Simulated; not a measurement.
# WSiH2+ (sextet): HSE06, B2PLYP, RPA-PBE over vertical gaps between states and displaced geometries, def2-SVP

How well do these functionals follow the top wave-function level for WSiH2+ (sextet) over vertical gaps between states and displaced geometries?

Program: an electronic-structure code, Gaussian basis. Level of theory: def2-SVP, all electrons in the functionals, frozen cores in the correlation of double hybrids and RPA. These are calculated values, not measurements.

To be run: HSE06, B2PLYP, RPA-PBE, at charge 1, sextet; charge 1, quartet; charge 1, octet; displaced geometry v1; displaced geometry v2 (not every functional at every point).

20 further runs of the same task are left out: 10 that didn't finish, 10 set aside as unsound or not needed.

## Step 1: The geometry

The geometry is a PBE0/def2-TZVP stationary point (not a proven minimum). No spin-orbit coupling is included. Elements past krypton take def2 core potentials.

4 atoms, charge 1, spin multiplicity 6.

Atoms are counted from 1 here; the program's logs count them from 0.

Bond lengths: W1–Si2 2.439 Å, Si2–H3 1.484 Å, Si2–H4 1.484 Å. Angles: W1–Si2–H3 124.7°, W1–Si2–H4 124.7°, H3–Si2–H4 110.6°.

No dispersion term is added. HSE06 is the plane-wave form.

The geometry shown and the zero of energy belong to the point charge 1, sextet. The yardstick, UCCSD(T), and other wave-function levels (R restricted, U unrestricted, valence and pair active spaces) come from earlier runs.

## Step 2: HSE06, charge 1, sextet

Contents of in.yaml:

```yaml
crystal:
  periodic: [false, false, false]
  atoms:
    - {symbol: W, position_ang: [0.000000, 0.000000, 0.351057]}
    - {symbol: Si, position_ang: [0.000000, 0.000000, -2.087445]}
    - {symbol: H, position_ang: [0.000000, -1.220253, -2.932446]}
    - {symbol: H, position_ang: [0.000000, 1.220253, -2.932446]}
basis:
  gaussian: {orbitals: def2-SVP}
total_charge: 1
magnetization: {spin_polarized: true, initial_magnetization: 5}
hamiltonian: {xc: {name: HSE06}}
```

Started as:

```
$ dft run in.yaml --threads 1 --pin off --events-out ev --progress --plain --max-ram 2393MiB
```

What it wrote:

```text
Functional definition: HSE06
  name "HSE06"
  cite "Heyd, Scuseria & Ernzerhof, J. Chem. Phys. 118, 8207 (2003) doi:10.1063/1.1564060"
  cite "Krukau, Vydrov, Izmaylov & Scuseria, J. Chem. Phys. 125, 224106 (2006) doi:10.1063/1.2404663"
  cite "Heyd & Scuseria, J. Chem. Phys. 120, 7274 (2004) doi:10.1063/1.1668634"
  cite "Ernzerhof & Perdew, J. Chem. Phys. 109, 3313 (1998) doi:10.1063/1.476928"
  cite "Perdew, Burke & Ernzerhof, Phys. Rev. Lett. 77, 3865 (1996) doi:10.1103/PhysRevLett.77.3865"
  parent pbe
  parameter a = 0.25
  parameter omega = 0.11/bohr
  # The whole range is PBE's own exchange, as in plane waves. The composition of these papers is wPBEh.
  exchange = pbe_x - a*pbe_x_sr(omega) + a*exact_x_sr(omega)
  correlation = pbe_c
587 factors; integrals over basis functions are off by at most 1.2e-3 eV
66 factors; integrals over basis functions are off by at most 8.9e-6 eV
mean field evaluation 1: about -9715.9032 eV, gradient 1.9e1 eV
mean field evaluation 2: about -9715.6647 eV, gradient 2.0e1 eV
mean field evaluation 4: about -9718.0439 eV, gradient 1.4e0 eV
mean field evaluation 8: about -9718.0781 eV, gradient 3.2e-2 eV
mean field evaluation 16: about -9718.0782 eV, gradient 3.6e-5 eV
mean field -9718.07816053 eV, -357.1327852495 hartree, gradient 3.6e-5 eV, S^2 8.763621; 0 other end points of the search recorded, 0 dependent functions left out
reference -9718.07820484 eV, -357.1327868779 hartree; 17, 12 occupied and 43, 48 virtual orbitals, 587 factors
Total energy: -9718.07820484 eV, -357.1327868779 hartree
```

Wall time 8.6 s (1 thread of Intel Xeon at 2.50GHz, shared host).

From the report: ⟨S²⟩ of the determinant 8.764 (pure sextet: 8.75).

## Step 3: HSE06, charge 1, quartet

Changes to in.yaml since step 2:

```diff
@@ -10,3 +10,3 @@
 total_charge: 1
-magnetization: {spin_polarized: true, initial_magnetization: 5}
+magnetization: {spin_polarized: true, initial_magnetization: 3}
 hamiltonian: {xc: {name: HSE06}}
```

Launched as before.

What it wrote:

```text
Functional definition: HSE06
  name "HSE06"
  cite "Heyd, Scuseria & Ernzerhof, J. Chem. Phys. 118, 8207 (2003) doi:10.1063/1.1564060"
  cite "Krukau, Vydrov, Izmaylov & Scuseria, J. Chem. Phys. 125, 224106 (2006) doi:10.1063/1.2404663"
  cite "Heyd & Scuseria, J. Chem. Phys. 120, 7274 (2004) doi:10.1063/1.1668634"
  cite "Ernzerhof & Perdew, J. Chem. Phys. 109, 3313 (1998) doi:10.1063/1.476928"
  cite "Perdew, Burke & Ernzerhof, Phys. Rev. Lett. 77, 3865 (1996) doi:10.1103/PhysRevLett.77.3865"
  parent pbe
  parameter a = 0.25
  parameter omega = 0.11/bohr
  # The whole range is PBE's own exchange, as in plane waves. The composition of these papers is wPBEh.
  exchange = pbe_x - a*pbe_x_sr(omega) + a*exact_x_sr(omega)
  correlation = pbe_c
587 factors; integrals over basis functions are off by at most 1.2e-3 eV
66 factors; integrals over basis functions are off by at most 8.9e-6 eV
mean field evaluation 1: about -9714.6213 eV, gradient 1.9e1 eV
mean field evaluation 2: about -9714.8259 eV, gradient 2.1e1 eV
mean field evaluation 4: about -9716.9800 eV, gradient 3.9e0 eV
mean field evaluation 8: about -9717.1920 eV, gradient 4.0e-1 eV
mean field evaluation 16: about -9717.1952 eV, gradient 5.1e-4 eV
mean field evaluation 32: about -9717.2737 eV, gradient 8.7e-3 eV
mean field evaluation 64: about -9714.6213 eV, gradient 1.9e1 eV
mean field evaluation 96: about -9717.1115 eV, gradient 3.0e0 eV
mean field evaluation 128: about -9717.3520 eV, gradient 4.2e-1 eV
mean field -9717.35670830 eV, -357.1062723690 hartree, gradient 8.8e-6 eV, S^2 4.404770; 11 other end points of the search recorded, 0 dependent functions left out
reference -9717.35674940 eV, -357.1062738796 hartree; 16, 13 occupied and 44, 47 virtual orbitals, 587 factors
Total energy: -9717.35674940 eV, -357.1062738796 hartree
```

It took 61 s on 1 thread of Intel Xeon at 2.50GHz, shared host.

From the report: ⟨S²⟩ of the determinant 4.405 (pure quartet: 3.75). The determinant is far from a pure spin state, so its energy mixes those of several spin states (harmless only where they are near-degenerate, as at dissociation).

From charge 1, sextet: +0.721 eV.

## Step 4: B2PLYP, charge 1, sextet

Changes to in.yaml since step 3:

```diff
@@ -10,3 +10,4 @@
 total_charge: 1
-magnetization: {spin_polarized: true, initial_magnetization: 3}
-hamiltonian: {xc: {name: HSE06}}
+magnetization: {spin_polarized: true, initial_magnetization: 5}
+hamiltonian: {xc: {name: B2PLYP}}
+correlation: {electrons: outside_noble_gas}
```

The command is unchanged.

What it wrote:

```text
Functional definition: B2PLYP
  name "B2PLYP"
  cite "Grimme, J. Chem. Phys. 124, 034108 (2006) doi:10.1063/1.2148954"
  cite "Becke, Phys. Rev. A 38, 3098 (1988) doi:10.1103/PhysRevA.38.3098"
  cite "Lee, Yang & Parr, Phys. Rev. B 37, 785 (1988) doi:10.1103/PhysRevB.37.785"
  parameter a = 0.53
  parameter c = 0.27
  exchange = (1 - a)*b88_x + a*exact_x
  correlation = (1 - c)*lyp_c + c*(mp2_os + mp2_ss)
587 factors; integrals over basis functions are off by at most 1.2e-3 eV
mean field evaluation 1: about -9709.9513 eV, gradient 1.4e1 eV
mean field evaluation 2: about -9709.9540 eV, gradient 1.4e1 eV
mean field evaluation 4: about -9711.0899 eV, gradient 1.6e0 eV
mean field evaluation 8: about -9711.1294 eV, gradient 1.5e-1 eV
mean field evaluation 16: about -9711.1304 eV, gradient 1.7e-4 eV
mean field -9711.13035978 eV, -356.8774582812 hartree, gradient 3.9e-6 eV, S^2 8.761764; 0 other end points of the search recorded, 0 dependent functions left out
9 core orbitals not correlated: weight in the atoms' cores, before any rotation towards them, 1.000 or more for the frozen orbitals, at most 0.000 for the correlated occupied ones
reference -9711.13049616 eV, -356.8774632933 hartree; 8, 3 occupied and 43, 48 virtual orbitals, 587 factors
second order -5.30255370 eV of doubles, -0.00000000 eV of singles
Total energy: -9712.56218566 eV, -356.9300769119 hartree
```

Run time: 9 s. Hardware: 1 thread of Intel Xeon at 2.50GHz, shared host.

From the report: ⟨S²⟩ of the determinant 8.762 (pure sextet: 8.75).

## Step 5: B2PLYP, charge 1, quartet

Changes to in.yaml since step 4:

```diff
@@ -10,3 +10,3 @@
 total_charge: 1
-magnetization: {spin_polarized: true, initial_magnetization: 5}
+magnetization: {spin_polarized: true, initial_magnetization: 3}
 hamiltonian: {xc: {name: B2PLYP}}
```

Launched as before.

What it wrote:

```text
Functional definition: B2PLYP
  name "B2PLYP"
  cite "Grimme, J. Chem. Phys. 124, 034108 (2006) doi:10.1063/1.2148954"
  cite "Becke, Phys. Rev. A 38, 3098 (1988) doi:10.1103/PhysRevA.38.3098"
  cite "Lee, Yang & Parr, Phys. Rev. B 37, 785 (1988) doi:10.1103/PhysRevB.37.785"
  parameter a = 0.53
  parameter c = 0.27
  exchange = (1 - a)*b88_x + a*exact_x
  correlation = (1 - c)*lyp_c + c*(mp2_os + mp2_ss)
587 factors; integrals over basis functions are off by at most 1.2e-3 eV
mean field evaluation 1: about -9708.5576 eV, gradient 1.6e1 eV
mean field evaluation 2: about -9708.5590 eV, gradient 1.6e1 eV
mean field evaluation 4: about -9709.9258 eV, gradient 4.5e0 eV
mean field evaluation 8: about -9710.2213 eV, gradient 5.7e-1 eV
mean field evaluation 16: about -9710.2610 eV, gradient 6.4e-3 eV
mean field evaluation 32: about -9710.2675 eV, gradient 4.1e-1 eV
mean field evaluation 64: about -9710.3877 eV, gradient 3.3e-1 eV
mean field evaluation 96: about -9709.5749 eV, gradient 4.2e-1 eV
mean field evaluation 128: about -9710.3786 eV, gradient 2.6e-1 eV
mean field evaluation 160: about -9710.3910 eV, gradient 3.0e-5 eV
mean field evaluation 192: about -9710.2584 eV, gradient 2.5e-1 eV
mean field evaluation 224: about -9709.6136 eV, gradient 3.4e-3 eV
mean field evaluation 256: about -9710.1087 eV, gradient 1.2e0 eV
mean field evaluation 288: about -9710.3151 eV, gradient 2.0e-1 eV
mean field evaluation 320: about -9710.1444 eV, gradient 3.1e0 eV
mean field evaluation 352: about -9710.3907 eV, gradient 4.1e-2 eV
mean field -9710.39103024 eV, -356.8502884218 hartree, gradient 1.2e-6 eV, S^2 4.462935; 20 other end points of the search recorded, 0 dependent functions left out
9 core orbitals not correlated: weight in the atoms' cores, before any rotation towards them, 1.000 or more for the frozen orbitals, at most 0.000 for the correlated occupied ones
reference -9710.39116639 eV, -356.8502934252 hartree; 7, 4 occupied and 44, 47 virtual orbitals, 587 factors
second order -5.87127208 eV of doubles, -0.00000000 eV of singles
Total energy: -9711.97640985 eV, -356.9085500479 hartree
```

It took 1.9 min on 1 thread of Intel Xeon at 2.50GHz, shared host.

From the report: ⟨S²⟩ of the determinant 4.463 (pure quartet: 3.75). The determinant is far from a pure spin state, so its energy mixes those of several spin states (harmless only where they are near-degenerate, as at dissociation).

From charge 1, sextet: +0.586 eV.

## Step 6: B2PLYP, charge 1, octet

Changes to in.yaml since step 5:

```diff
@@ -10,3 +10,3 @@
 total_charge: 1
-magnetization: {spin_polarized: true, initial_magnetization: 3}
+magnetization: {spin_polarized: true, initial_magnetization: 7}
 hamiltonian: {xc: {name: B2PLYP}}
```

Same command.

What it wrote:

```text
Functional definition: B2PLYP
  name "B2PLYP"
  cite "Grimme, J. Chem. Phys. 124, 034108 (2006) doi:10.1063/1.2148954"
  cite "Becke, Phys. Rev. A 38, 3098 (1988) doi:10.1103/PhysRevA.38.3098"
  cite "Lee, Yang & Parr, Phys. Rev. B 37, 785 (1988) doi:10.1103/PhysRevB.37.785"
  parameter a = 0.53
  parameter c = 0.27
  exchange = (1 - a)*b88_x + a*exact_x
  correlation = (1 - c)*lyp_c + c*(mp2_os + mp2_ss)
587 factors; integrals over basis functions are off by at most 1.2e-3 eV
mean field evaluation 1: about -9706.7537 eV, gradient 1.3e1 eV
mean field evaluation 2: about -9706.7581 eV, gradient 1.3e1 eV
mean field evaluation 4: about -9707.7920 eV, gradient 1.1e0 eV
mean field evaluation 8: about -9707.8180 eV, gradient 4.3e-2 eV
mean field evaluation 16: about -9707.8180 eV, gradient 6.6e-5 eV
mean field -9707.81801432 eV, -356.7557318310 hartree, gradient 9.5e-6 eV, S^2 15.754432; 2 other end points of the search recorded, 0 dependent functions left out
9 core orbitals not correlated: weight in the atoms' cores, before any rotation towards them, 0.999 or more for the frozen orbitals, at most 0.000 for the correlated occupied ones
reference -9707.81815161 eV, -356.7557368760 hartree; 9, 2 occupied and 42, 49 virtual orbitals, 587 factors
second order -4.35720712 eV of doubles, -0.00000000 eV of singles
Total energy: -9708.99459753 eV, -356.7989704662 hartree
```

Wall time 10 s (1 thread of Intel Xeon at 2.50GHz, shared host).

From the report: ⟨S²⟩ of the determinant 15.754 (pure octet: 15.75).

From charge 1, sextet: +3.568 eV.

## Step 7: B2PLYP, displaced geometry v1

Contents of in.yaml:

```yaml
crystal:
  periodic: [false, false, false]
  atoms:
    - {symbol: W, position_ang: [0.000149, 0.002008, 0.352888]}
    - {symbol: Si, position_ang: [-0.000684, -0.014134, -2.096767]}
    - {symbol: H, position_ang: [0.047280, -1.175077, -2.984382]}
    - {symbol: H, position_ang: [-0.055497, 1.202615, -2.954579]}
basis:
  gaussian: {orbitals: def2-SVP}
total_charge: 1
magnetization: {spin_polarized: true, initial_magnetization: 5}
hamiltonian: {xc: {name: B2PLYP}}
correlation: {electrons: outside_noble_gas}
```

Same command.

What it wrote:

```text
Functional definition: B2PLYP
  name "B2PLYP"
  cite "Grimme, J. Chem. Phys. 124, 034108 (2006) doi:10.1063/1.2148954"
  cite "Becke, Phys. Rev. A 38, 3098 (1988) doi:10.1103/PhysRevA.38.3098"
  cite "Lee, Yang & Parr, Phys. Rev. B 37, 785 (1988) doi:10.1103/PhysRevB.37.785"
  parameter a = 0.53
  parameter c = 0.27
  exchange = (1 - a)*b88_x + a*exact_x
  correlation = (1 - c)*lyp_c + c*(mp2_os + mp2_ss)
587 factors; integrals over basis functions are off by at most 1.2e-3 eV
mean field evaluation 1: about -9709.9796 eV, gradient 1.4e1 eV
mean field evaluation 2: about -9709.9824 eV, gradient 1.4e1 eV
mean field evaluation 4: about -9711.0877 eV, gradient 1.5e0 eV
mean field evaluation 8: about -9711.1277 eV, gradient 1.6e-1 eV
mean field evaluation 16: about -9711.1287 eV, gradient 3.4e-4 eV
mean field -9711.12867614 eV, -356.8773964087 hartree, gradient 4.9e-6 eV, S^2 8.761969; 0 other end points of the search recorded, 0 dependent functions left out
9 core orbitals not correlated: weight in the atoms' cores, before any rotation towards them, 1.000 or more for the frozen orbitals, at most 0.000 for the correlated occupied ones
reference -9711.12881256 eV, -356.8774014221 hartree; 8, 3 occupied and 43, 48 virtual orbitals, 587 factors
second order -5.27418700 eV of doubles, -0.00000000 eV of singles
Total energy: -9712.55284305 eV, -356.9297335774 hartree
```

Run time: 9.5 s. Hardware: 1 thread of Intel Xeon at 2.50GHz, shared host.

From the report: ⟨S²⟩ of the determinant 8.762 (pure sextet: 8.75).

From charge 1, sextet: +0.009 eV.

## Step 8: B2PLYP, displaced geometry v2

Contents of in.yaml:

```yaml
crystal:
  periodic: [false, false, false]
  atoms:
    - {symbol: W, position_ang: [0.022084, -0.000612, 0.349417]}
    - {symbol: Si, position_ang: [-0.142790, 0.007761, -2.077491]}
    - {symbol: H, position_ang: [-0.066170, -1.244915, -2.930672]}
    - {symbol: H, position_ang: [0.016939, 1.140321, -2.912458]}
basis:
  gaussian: {orbitals: def2-SVP}
total_charge: 1
magnetization: {spin_polarized: true, initial_magnetization: 5}
hamiltonian: {xc: {name: B2PLYP}}
correlation: {electrons: outside_noble_gas}
```

The command is unchanged.

What it wrote:

```text
Functional definition: B2PLYP
  name "B2PLYP"
  cite "Grimme, J. Chem. Phys. 124, 034108 (2006) doi:10.1063/1.2148954"
  cite "Becke, Phys. Rev. A 38, 3098 (1988) doi:10.1103/PhysRevA.38.3098"
  cite "Lee, Yang & Parr, Phys. Rev. B 37, 785 (1988) doi:10.1103/PhysRevB.37.785"
  parameter a = 0.53
  parameter c = 0.27
  exchange = (1 - a)*b88_x + a*exact_x
  correlation = (1 - c)*lyp_c + c*(mp2_os + mp2_ss)
587 factors; integrals over basis functions are off by at most 1.2e-3 eV
mean field evaluation 1: about -9709.8519 eV, gradient 1.4e1 eV
mean field evaluation 2: about -9709.8544 eV, gradient 1.4e1 eV
mean field evaluation 4: about -9710.9986 eV, gradient 1.4e0 eV
mean field evaluation 8: about -9711.0362 eV, gradient 1.6e-1 eV
mean field evaluation 16: about -9711.0373 eV, gradient 8.5e-4 eV
mean field -9711.03728894 eV, -356.8740379912 hartree, gradient 9.8e-6 eV, S^2 8.761580; 0 other end points of the search recorded, 0 dependent functions left out
9 core orbitals not correlated: weight in the atoms' cores, before any rotation towards them, 1.000 or more for the frozen orbitals, at most 0.000 for the correlated occupied ones
reference -9711.03742505 eV, -356.8740429932 hartree; 8, 3 occupied and 43, 48 virtual orbitals, 587 factors
second order -5.30484725 eV of doubles, -0.00000000 eV of singles
Total energy: -9712.46973381 eV, -356.9266793692 hartree
```

It took 11 s on 1 thread of Intel Xeon at 2.50GHz, shared host.

From the report: ⟨S²⟩ of the determinant 8.762 (pure sextet: 8.75).

From charge 1, sextet: +0.092 eV.

## Step 9: RPA-PBE, charge 1, sextet

Contents of in.yaml:

```yaml
crystal:
  periodic: [false, false, false]
  atoms:
    - {symbol: W, position_ang: [0.000000, 0.000000, 0.351057]}
    - {symbol: Si, position_ang: [0.000000, 0.000000, -2.087445]}
    - {symbol: H, position_ang: [0.000000, -1.220253, -2.932446]}
    - {symbol: H, position_ang: [0.000000, 1.220253, -2.932446]}
basis:
  gaussian: {orbitals: def2-SVP}
total_charge: 1
magnetization: {spin_polarized: true, initial_magnetization: 5}
hamiltonian: {xc: {name: PBE}}
correlation: {method: rpa, electrons: outside_noble_gas}
```

Launched as before.

What it wrote:

```text
Functional definition: PBE
  name "PBE"
  cite "Perdew, Burke & Ernzerhof, Phys. Rev. Lett. 77, 3865 (1996) doi:10.1103/PhysRevLett.77.3865"
  parent pbe
  parameter kappa = 0.804
  parameter beta = 0.06672455060314922
  exchange = pbe_x(kappa = kappa, mu = beta*pi^2/3)
  correlation = pbe_c(beta = beta)
587 factors; integrals over basis functions are off by at most 1.2e-3 eV
mean field evaluation 1: about -9715.2598 eV, gradient 2.2e1 eV
mean field evaluation 2: about -9715.2586 eV, gradient 2.2e1 eV
mean field evaluation 4: about -9716.4991 eV, gradient 1.6e1 eV
mean field evaluation 8: about -9718.5820 eV, gradient 9.0e-2 eV
mean field evaluation 16: about -9718.5821 eV, gradient 1.1e-5 eV
mean field evaluation 32: about -9716.1186 eV, gradient 2.3e0 eV
mean field evaluation 64: about -9716.2810 eV, gradient 5.6e-1 eV
mean field evaluation 96: about -9718.4740 eV, gradient 3.6e0 eV
mean field evaluation 128: about -9700.8171 eV, gradient 2.4e1 eV
mean field -9718.58213451 eV, -357.1513059517 hartree, gradient 2.3e-6 eV, S^2 8.761352; 9 other end points of the search recorded, 0 dependent functions left out
9 core orbitals not correlated: weight in the atoms' cores, before any rotation towards them, 1.000 or more for the frozen orbitals, at most 0.000 for the correlated occupied ones
reference -9688.90586993 eV, -356.0607233436 hartree; 8, 3 occupied and 43, 48 virtual orbitals, 587 factors
Total energy: -9697.93052154 eV, -356.3923731733 hartree
```

It took 33 s on 1 thread of Intel Xeon at 2.50GHz, shared host.

From the report: ⟨S²⟩ of the determinant 8.761 (pure sextet: 8.75).

## Step 10: RPA-PBE, charge 1, quartet

Changes to in.yaml since step 9:

```diff
@@ -10,3 +10,3 @@
 total_charge: 1
-magnetization: {spin_polarized: true, initial_magnetization: 5}
+magnetization: {spin_polarized: true, initial_magnetization: 3}
 hamiltonian: {xc: {name: PBE}}
```

The command is unchanged.

What it wrote:

```text
Functional definition: PBE
  name "PBE"
  cite "Perdew, Burke & Ernzerhof, Phys. Rev. Lett. 77, 3865 (1996) doi:10.1103/PhysRevLett.77.3865"
  parent pbe
  parameter kappa = 0.804
  parameter beta = 0.06672455060314922
  exchange = pbe_x(kappa = kappa, mu = beta*pi^2/3)
  correlation = pbe_c(beta = beta)
587 factors; integrals over basis functions are off by at most 1.2e-3 eV
mean field evaluation 1: about -9713.7116 eV, gradient 2.3e1 eV
mean field evaluation 2: about -9713.7102 eV, gradient 2.3e1 eV
mean field evaluation 4: about -9699.5285 eV, gradient 4.6e1 eV
mean field evaluation 8: about -9717.9048 eV, gradient 2.5e-1 eV
mean field evaluation 16: about -9717.9056 eV, gradient 2.8e-4 eV
mean field evaluation 32: about -9717.5074 eV, gradient 1.6e0 eV
mean field evaluation 64: about -9717.7190 eV, gradient 4.6e0 eV
mean field evaluation 96: about -9717.9097 eV, gradient 9.6e-2 eV
mean field evaluation 128: about -9717.7958 eV, gradient 4.9e-1 eV
mean field evaluation 160: about -9717.9574 eV, gradient 2.8e-1 eV
mean field -9717.98993137 eV, -357.1295428876 hartree, gradient 2.8e-6 eV, S^2 4.335165; 9 other end points of the search recorded, 0 dependent functions left out
9 core orbitals not correlated: weight in the atoms' cores, before any rotation towards them, 1.000 or more for the frozen orbitals, at most 0.000 for the correlated occupied ones
reference -9687.48811110 eV, -356.0086216678 hartree; 7, 4 occupied and 44, 47 virtual orbitals, 587 factors
Total energy: -9697.29688170 eV, -356.3690873386 hartree
```

Run time: 55 s. Hardware: 1 thread of Intel Xeon at 2.50GHz, shared host.

From the report: ⟨S²⟩ of the determinant 4.335 (pure quartet: 3.75). The determinant is far from a pure spin state, so its energy mixes those of several spin states (harmless only where they are near-degenerate, as at dissociation).

From charge 1, sextet: +0.634 eV.

(Part 1 of 2 ends here.)
